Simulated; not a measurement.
# CoBr3: a trial structure relaxed, part 3 of 3

The task: take a trial cell of CoBr3 to zero force and stress.

DFT PBE, scalar-relativistic, plane waves, PAW. The steps go on from the part before.

## (5) Changing settings: mp_grid.grid [6, 6, 6], hubbard.sites [{species: Co, l: d, u_eff: 6.0}], hubbard.double_counting fll

The input, input.yaml:

```yaml
crystal:
  lattice:
    - [0.0, 3.5887987137, 3.5887987137]
    - [3.5887987137, 0.0, 3.5887987137]
    - [3.5887987137, 3.5887987137, 0.0]
  atoms:
    - { symbol: Co, position: [0.5, 0.5, 0.5], spin: 2.67 }
    - { symbol: Br, position: [0.75, 0.75, 0.75] }
    - { symbol: Br, position: [0.25, 0.25, 0.25] }
    - { symbol: Br, position: [0.0, 0.0, 0.0], spin: -0.36 }
basis:
  ecutwfc: 420
kpoints:
  mp_grid: { grid: [6, 6, 6] }
hamiltonian:
  xc: pbe
  hubbard: { sites: [{ species: Co, l: d, u_eff: 6.0 }], double_counting: fll }
scf:
  occupations: { method: gaussian, width: 0.1 }
output:
  forces: true
  eigenvalues: true
  stress: true
magnetization:
  spin_polarized: true
```

On the command line:

```bash
$ dft run input.yaml --threads 1 --pin off --max-ram 2048MiB --backend cpu --events-out ev --progress --plain --runs-dir out
```

Output:

```text
Warning: RAYON_NUM_THREADS=1 ignored (pool sized by the plan → 1); use --threads N
Co: projections on atomic orbitals take those of the free atom [Ne] 3s2 3p6 3d7 4s2, of charge +0.00 (hamiltonian.pseudopotentials.projection_atoms); the dataset's partial waves leave at most 1.4e-6 of an orbital's norm unspanned inside its sphere
Br: projections on atomic orbitals take those of the free atom [Ar 3d10] 4s2 4p5, of charge +0.00 (hamiltonian.pseudopotentials.projection_atoms); the dataset's partial waves leave at most 2.8e-6 of an orbital's norm unspanned inside its sphere
Engine: dft, aarch64-unknown-linux-gnu
Pseudopotentials: kind: paw
Pseudopotential: Co, paw, valence charge 17, recommended cutoff 420 eV (normal), Co.paw
Pseudopotential: Br, paw, valence charge 7, recommended cutoff 420 eV (normal), Br.paw
Functional definition: PBE
  parameter kappa = 0.804
  parameter beta = 0.06672455060314922
  exchange = pbe_x(kappa = kappa, mu = beta*pi^2/3)
  correlation = pbe_c(beta = beta)
Crystal: 4 atoms, lattice volume = 92.444 Å³
Basis set: ecut = 420 eV, 1807 PW (Γ), exchange–correlation on 72×72×72 points (8 copies of the dense FFT grid, shifted against one another)
Bands: 25, of which v1, the nominal top of the filled ones, is band 19 counted from 1 (18 counted from 0)
Symmetry: 48 space group operations
Space group: Fm-3m (ITA 225), of the structure as read, at distance tolerance 4.5e-5 Å
Magnetic group: BNS 225.116 (UNI 1618), of the structure as read, at distance tolerance 4.5e-5 Å
k-points: 16 of 216
Non-local potential: Co, projectors of the file, l = 0: 3, l = 1: 2, l = 2: 3, l = 3: 1
Non-local potential: Br, projectors of the file, l = 0: 2, l = 1: 2, l = 2: 2
PAW form: soft (Blöchl's): semilocal exchange-correlation on the pseudo side does not see the compensation charge
PAW one-centre angular grid: Co, 590 points (default); XC on 64 Gauss nodes
PAW one-centre angular grid: Br, 110 points (default); XC on 64 Gauss nodes
Initial density: superposition of atomic densities (chi_scale 0.1, normalization cell, long waves kept (reshape's long-wave potential 0.00 eV rms))
Starting moments: Σ|m| = 3.03 μB on 2 of 4 sites
Initial wavefunctions: pseudopotential atomic-orbital guess
Functional: x = pbe(κ = 0.804, μ = 0.2195149727645171), c = pbe(β = 0.06672455060314922)
SCF iter   1: F=—  HF=-13477.134497 eV  |F-HF|=—  |Δ(HF+E_count)|=         —  Δρ=2.73e-1 (↑4.64e-2 ↓2.73e-1)  dr2=9.37e1  dr2_m=1.17e1  M=-0.163 μB ∫|m|=0.443 μB  β_m=0.30  ethr=3.10e-3  ⟨swp⟩=7.0  Hψ=3605  notcnv=0
preconditioner: auto → Kerker (q_TF=auto, 2.353 Å⁻¹)  [metal: Δε(μ)=0.074 eV  Ē_g=9.481 eV  σ=0.100 eV  W_gap=0.40  n_scr=14 (ndim 8)  ℏωp=21.2 eV  f_vac=0.000  D(μ)=3.77/eV (n_scr^D=26)]
spin=Collinear: Kerker preconditioning applied to the charge; magnetization (m = ρ↑ − ρ↓) channel mixes plain (no charge-response kernel on spin).
SCF iter   2: F=—  HF=-13473.081176 eV  |F-HF|=—  |Δ(HF+E_count)|=    4.05e0  Δρ=2.10e-1 (↑5.04e-2 ↓2.10e-1)  dr2=3.97e1  dr2_m=6.53e0  M=4.009 μB ∫|m|=4.010 μB  β_m=0.30  ethr=3.10e-3  ⟨swp⟩=3.7  Hψ=2223  notcnv=0  defer=15
SCF iter   3: F=—  HF=-13469.462156 eV  |F-HF|=—  |Δ(HF+E_count)|=    3.62e0  Δρ=5.49e-2 (↑1.36e-2 ↓5.49e-2)  dr2=1.48e0  dr2_m=4.81e-1  M=2.539 μB ∫|m|=2.962 μB  β_m=0.30  ethr=3.10e-3  ⟨swp⟩=3.2  Hψ=2022  notcnv=0  defer=5
SCF iter   4: F=—  HF=-13470.412792 eV  |F-HF|=—  |Δ(HF+E_count)|=   9.51e-1  Δρ=2.08e-2 (↑1.29e-2 ↓2.08e-2)  dr2=6.14e-1  dr2_m=8.59e-2  M=2.148 μB ∫|m|=2.708 μB  β_m=0.30  ethr=3.10e-3  ⟨swp⟩=2.0  Hψ=1809  notcnv=0  defer=47
SCF iter   5: F=—  HF=-13471.001455 eV  |F-HF|=—  |Δ(HF+E_count)|=   5.89e-1  Δρ=3.26e-2 (↑7.53e-3 ↓3.26e-2)  dr2=5.14e-1  dr2_m=3.35e-1  M=2.262 μB ∫|m|=3.240 μB  β_m=1.00  ethr=1.62e-3  ⟨swp⟩=2.0  Hψ=1323  notcnv=0  defer=21
SCF iter   6: F=—  HF=-13471.489399 eV  |F-HF|=—  |Δ(HF+E_count)|=   4.88e-1  Δρ=1.89e-2 (↑9.17e-3 ↓1.89e-2)  dr2=7.33e-1  dr2_m=2.34e-2  M=2.108 μB ∫|m|=3.593 μB  β_m=1.00  ethr=1.35e-3  ⟨swp⟩=2.1  Hψ=936  notcnv=0  defer=21
SCF iter   7: F=—  HF=-13471.652277 eV  |F-HF|=—  |Δ(HF+E_count)|=   1.63e-1  Δρ=6.06e-3 (↑6.06e-3 ↓4.09e-3)  dr2=5.26e-2  dr2_m=3.47e-3  M=2.018 μB ∫|m|=3.593 μB  β_m=0.30  ethr=1.35e-3  ⟨swp⟩=3.2  Hψ=1431  notcnv=0  defer=48
Mixer restart at iter 7: flushing history
spin-set hold released at iteration 7 (site moments contracting): the magnetisation degrees of freedom join the quasi-Newton model from the next iteration; the mixer history was flushed
SCF iter   8: F=—  HF=-13471.783772 eV  |F-HF|=—  |Δ(HF+E_count)|=   1.31e-1  Δρ=3.71e-3 (↑3.36e-3 ↓3.71e-3)  dr2=3.65e-2  dr2_m=6.14e-4  M=2.020 μB ∫|m|=3.648 μB  β_m=0.65  ethr=1.38e-4  ⟨swp⟩=2.2  Hψ=1268  notcnv=0  defer=48
SCF iter   9: F=—  HF=-13471.945535 eV  |F-HF|=—  |Δ(HF+E_count)|=   1.62e-1  Δρ=3.07e-3 (↑1.10e-3 ↓3.07e-3)  dr2=1.97e-2  dr2_m=2.71e-3  M=2.017 μB ∫|m|=3.801 μB  β_m=0.81  ethr=9.60e-5  ⟨swp⟩=2.1  Hψ=1494  notcnv=0  defer=48
SCF iter  10: F=—  HF=-13471.944205 eV  |F-HF|=—  |Δ(HF+E_count)|=   1.33e-3  Δρ=3.18e-3 (↑2.43e-3 ↓3.18e-3)  dr2=1.30e-2  dr2_m=2.08e-4  M=2.010 μB ∫|m|=3.786 μB  β_m=0.61  ethr=5.18e-5  ⟨swp⟩=2.0  Hψ=1559  notcnv=0  defer=48
SCF iter  11: F=—  HF=-13471.941528 eV  |F-HF|=—  |Δ(HF+E_count)|=   2.68e-3  Δρ=4.47e-4 (↑4.22e-4 ↓4.47e-4)  dr2=7.16e-4  dr2_m=1.10e-5  M=2.011 μB ∫|m|=3.801 μB  β_m=0.81  ethr=3.42e-5  ⟨swp⟩=2.0  Hψ=1258  notcnv=0  defer=48
SCF iter  12: F=—  HF=-13471.941625 eV  |F-HF|=—  |Δ(HF+E_count)|=   9.69e-5  Δρ=3.69e-4 (↑7.74e-5 ↓3.69e-4)  dr2=1.32e-4  dr2_m=2.71e-5  M=2.009 μB ∫|m|=3.799 μB  β_m=0.85  ethr=1.88e-6  ⟨swp⟩=2.2  Hψ=1311  notcnv=0  defer=48
SCF iter  13: F=—  HF=-13471.941623 eV  |F-HF|=—  |Δ(HF+E_count)|=   1.79e-6  Δρ=4.78e-5 (↑4.78e-5 ↓3.11e-5)  dr2=4.87e-6  dr2_m=1.55e-7  M=2.009 μB ∫|m|=3.799 μB  β_m=0.93  ethr=3.46e-7  ⟨swp⟩=2.5  Hψ=1254  notcnv=0  defer=48
SCF iter  14: F=—  HF=-13471.941624 eV  |F-HF|=—  |Δ(HF+E_count)|=   1.05e-6  Δρ=1.16e-5 (↑1.16e-5 ↓7.97e-6)  dr2=1.64e-7  dr2_m=2.80e-8  M=2.009 μB ∫|m|=3.799 μB  β_m=0.93  ethr=1.28e-8  ⟨swp⟩=2.1  Hψ=1328  notcnv=0  defer=48
iter 15 met the thresholds in force, and the SCF goes on: an eigenvalue changes by 0.67 meV, over its tolerance of 0.50 meV (output.eigenvalues, Limitations)
SCF iter  15: F=-13471.941624 eV  HF=-13471.941624 eV  |F-HF|=2.93e-9  |Δ(HF+E_count)|=   1.07e-7  Δρ=3.88e-6 (↑1.65e-6 ↓3.88e-6)  dr2=2.07e-8  dr2_m=1.86e-9  M=2.009 μB ∫|m|=3.799 μB  β_m=0.97  ethr=2.63e-10  ⟨swp⟩=7.7  Hψ=3661  notcnv=0
SCF iter  16: F=-13471.941624 eV  HF=-13471.941624 eV  |F-HF|=2.89e-10  |Δ(HF+E_count)|=   4.68e-9  Δρ=4.79e-7 (↑4.15e-7 ↓4.79e-7)  dr2=6.45e-10  dr2_m=3.21e-11  M=2.009 μB ∫|m|=3.799 μB  ethr=5.44e-11  ⟨swp⟩=1.8  Hψ=2411  notcnv=0
SCF 1 converged in 16 iterations: F = -13471.941624 eV  dr2 = 6.45e-10
Symmetry: 8 space group operations
k-points: 36 of 216
Initial density: read from a saved state, or passed on in memory by an earlier SCF of this step, an earlier step, the calling program or the single point that the run made first
Starting moments: Σ|m| = 3.03 μB on 2 of 4 sites; this step starts from the density that it was given
Initial wavefunctions: those read from a saved state, or passed on in memory by an earlier step or the calling program
iter 1 solved again at ethr=1.70e-12 eV; its pass at ethr=2.63e-6 eV (dr2=6.45e-10 eV) is discarded
SCF iter   1: F=—  HF=-13471.941624 eV  |F-HF|=—  |Δ(HF+E_count)|=         —  Δρ=4.79e-7 (↑4.15e-7 ↓4.79e-7)  dr2=6.45e-10  dr2_m=3.24e-11  M=2.009 μB ∫|m|=3.799 μB  ethr=1.70e-12  ⟨swp⟩=1.0  Hψ=10030  notcnv=0
preconditioner: auto → Kerker (q_TF=auto, 2.353 Å⁻¹)  [metal: Δε(μ)=0.062 eV  Ē_g=9.628 eV  σ=0.100 eV  W_gap=0.34  n_scr=14 (ndim 8)  ℏωp=21.2 eV  f_vac=0.000  D(μ)=3.36/eV (n_scr^D=26)]
spin=Collinear: Kerker preconditioning applied to the charge; magnetization (m = ρ↑ − ρ↓) channel mixes plain (no charge-response kernel on spin).
SCF iter   2: F=-13471.941624 eV  HF=-13471.941624 eV  |F-HF|=2.31e-8  |Δ(HF+E_count)|=   2.82e-9  Δρ=2.23e-6 (↑1.78e-6 ↓2.23e-6)  dr2=2.98e-8  dr2_m=6.15e-10  M=2.009 μB ∫|m|=3.799 μB  ethr=2.63e-10  ⟨swp⟩=1.0  Hψ=7288  notcnv=0
an SCF along what the orbitals of the run's state read of its open shells (or to have them read: on a GPU, or by another smearing), with 40 of the crystal's symmetry operations given up (36 k-points in place of 16), reached no lower state that the run goes on to. This is no proof of a minimum
SCF converged after 16 iterations
an eigenvalue changed by more than its tolerance at an iteration that met the thresholds in force, so the SCF went on 1 time: the last check found none over its tolerance
Magnetization: 2.0094 μB (20.0047 up, 17.9953 down)
Absolute magnetization: 3.7933 μB (∫|ρ↑−ρ↓|, with the PAW one-centre terms)
Spin contamination: 0.9254 ħ² per cell (⟨S²⟩ above its minimum at these occupations)
Per-site moments (μB) at R_I (Å): [(2.864526617954663, 1.2820462277424103), (-0.16172711365595216, 1.2820462277424103), (-0.16172711365595185, 1.2820462277424107), (-0.4924738921811167, 1.2820462277424105)]
Free energy (F): -13471.941624 eV
Harris-Foulkes:  -13471.941624 eV  (|F-HF|=2.89e-10)
Internal energy: -13471.924808 eV  (E = F + TS)
E sigma→0 (E₀):  -13471.933216 eV
Entropy (-TS):   -0.016816 eV (-4.204 meV/atom)
Fermi energy:    6.480993 eV
--- Per-component energies (eV) ---
  E_band       = -488.711376
  E_kinetic    = 835.806259
  E_local      = -4788.949358  (includes V_loc(G=0)·N_el)
  E_nonlocal   = 675.929260
  E_hartree    = 1920.126803
  E_xc         = -943.334145
  E_vxc        = -503.953227  (∫ρ·V_xc dr)
  E_hubbard    = 0.578853  (on-site DFT+U / exact-exchange correction)
  E_vhub       = -20.424351  (the Hubbard potential's part of the band-sum identity)
  E_paw        = -8259.039211  (= ΣΔE_a)
  E_vpaw       = -527.374188  (= ΣTr[D̂ρ^β])
  E_aug_tail   = 0.000163  (compensation charges beyond the density's cutoff)
  E_ewald      = -2913.043432
  E_smearing   = -0.016816  (= −TS)
  E_closure    = -0.000000  (closes the sum)
  Σ components = -13471.941624   (vs F -13471.941624, Δ=0.00e0)
--- Forces (eV/Å), atoms counted from 1 ---
  atom   1  Co     0.00000000     0.00000000    -0.00000000
  atom   2  Br    -0.00000000     0.00000000     0.00000000
  atom   3  Br    -0.00000000     0.00000000     0.00000000
  atom   4  Br    -0.00000000     0.00000000     0.00000000
  max |Σ_I F_I| component: 1.85e-17 eV/Å
--- Stress (GPa, compression-positive) ---
        1.840036       0.000000       0.000000
        0.000000       1.840036      -0.000000
       -0.000000      -0.000000       1.840036
  P = ⅓ Tr σ = 1.8400 GPa (18.400 kbar)
--- Band table (eV; the first three rows and the last of 32) ---
  k-point 0 ↑: bands = ["-92.4323", "-55.6809", "-55.6809", "-55.6809", "-9.0974", "-7.3955", "-6.3854", "-1.7601", "-1.7601", "-1.7601", "-0.5890", "-0.5890", "3.5130", "3.5130", "3.5130", "3.6093", "3.6093", "3.6093", "5.6596", "5.6596", "5.6596", "6.4413", "12.5848", "12.5848", "12.5848"]
  k-point 1 ↑: bands = ["-92.4324", "-55.6809", "-55.6809", "-55.6809", "-8.9729", "-7.4742", "-6.5045", "-1.7506", "-1.7506", "-1.7118", "-0.5956", "-0.5956", "2.7957", "3.1746", "3.1746", "3.8304", "3.8304", "4.1244", "5.3145", "5.8294", "5.8294", "7.7038", "11.9731", "12.1474", "12.1474"]
  k-point 2 ↑: bands = ["-92.4324", "-55.6809", "-55.6809", "-55.6809", "-8.6364", "-7.7036", "-6.7583", "-1.7316", "-1.7316", "-1.6244", "-0.6092", "-0.6092", "2.2138", "2.9441", "2.9441", "3.7583", "3.7583", "4.0945", "6.1662", "6.3033", "6.3033", "8.2592", "11.8280", "11.8280", "12.3329"]
  k-point 15 ↓: bands = ["-89.1376", "-52.4490", "-52.4489", "-52.4489", "-8.1520", "-7.9605", "-7.8525", "0.7312", "0.9421", "1.2823", "1.9416", "2.7761", "3.2117", "5.0606", "5.3306", "5.7085", "5.7504", "6.1795", "7.8338", "7.9184", "7.9561", "8.9533", "12.6148", "12.9938", "13.0296"]
Occupation matrices written to <dir>
```

Wall time 29 s (1 thread of Arm Neoverse V1, shared host); peak memory 0.63 GiB.

| run | ending | energy change | pressure (GPa) | gap (eV) | abs. moment (μB) | force (eV/Å) | cycles | time |
| --- | --- | --- | --- | --- | --- | --- | --- | --- |
| step 4 | converged | 0 | 0.0 | 0.00 | 2.94 | 0.00 | - | 56 s |
| variant | converged | +262.7 meV/atom (U changed: no physical gain or loss) | 1.8 | 0.00 | 3.79 | 0.00 | 16 | 29 s |

Changing the k-point mesh and Hubbard U moves the energy by +262.7 meV/atom, and the pressure goes from 0.0 to 1.8 GPa and the absolute moment goes from 2.94 to 3.79 μB. The U term adds an energy of its own, so the shift says nothing about which run is better.

## (6) Outcome

What follows sums up all 3 parts. Changes of volume or cell count from the first structure of part 1.

| quantity | value |
| --- | --- |
| symmetry at the end (tolerance 0.05 Å) | space group Fm-3m (No. 225) |
| conventional cell | a = 7.178 Å, b = 7.178 Å, c = 7.178 Å, α = 90.00°, β = 90.00°, γ = 90.00° |
| volume | 23.11 Å³/atom |
| energy over the elements | +0.68 eV/atom |
| gap on the mesh | none (metal) |
| total moment | 2.03 μB/cell |

The space group Fm-3m (No. 225) is kept, and the volume per atom shrinks by 10.0 % from the first guess. The formation energy is positive, so the separate elements lie lower. No finished test with a distortion of lower symmetry is shown, so the end may be a saddle point. Other magnetic orders were not searched.
